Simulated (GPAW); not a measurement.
TaO3:

```
Ta O
1.0
     3.96034    0.00000    0.00000
     0.00000    3.96034    0.00000
     0.00000    0.00000    3.96034
Ta O
1 3
Direct
  0.50000 0.50000 0.50000
  0.50000 0.00000 0.50000
  0.50000 0.50000 0.00000
  0.00000 0.50000 0.50000
```

The cell comes from a database or a generator and needn't be the stable form of this composition.

| Property | Result |
| --- | --- |
| Program | GPAW 26.7.0 |
| Task | relaxation of cell and atoms |
| Functional | PBEsol |
| Potentials or basis | PAW data sets generated in the run's folder for this functional |
| Cutoff | 800 eV |
| Basis | pw |
| k mesh | 7 × 7 × 7 |
| Occupations | fermi-dirac, width 0.05 eV |
| Spin | no spin polarisation |

At the start: pressure -5.0 GPa; volume 15.53 Å³/atom.

Question: How do energy, volume and symmetry change on relaxing?

Answer: Over 3 steps the energy falls by 6.3 meV/atom and the volume is 15.11 Å³/atom (-2.7 %); space group Pm-3m (No. 221, to 0.05 Å).

The path:
| step | energy change (eV) | largest force (eV/Å) | pressure (GPa) | volume (Å³) |
| --- | --- | --- | --- | --- |
| 1 | 0.0000 | 0.0000 | -5.01 | 62.12 |
| 2 | -0.0089 | 0.0000 | -4.08 | 61.79 |
| 3 | -0.0251 | 0.0000 | 0.14 | 60.44 |

Final structure:
```yaml
crystal:
  lattice:
    - [3.92432, 0.00000, 0.00000]
    - [0.00000, 3.92432, 0.00000]
    - [0.00000, 0.00000, 3.92432]
  atoms:
    - { symbol: Ta, position: [0.50000, 0.50000, 0.50000] }
    - { symbol: O, position: [0.50000, 0.00000, 0.50000] }
    - { symbol: O, position: [0.50000, 0.50000, 0.00000] }
    - { symbol: O, position: [0.00000, 0.50000, 0.50000] }
```

Caveat: the real-space grid changes only in steps as the cell moves; an odd number of electrons without spin polarisation forces a metal; a magnetic or distorted state may lie lower.

Run time: the PBEsol cell relaxation behind this (4 atoms in its input) took 80 s (wall time) on one thread of Arm Neoverse V2. The host was shared with other jobs, which can slow a run.
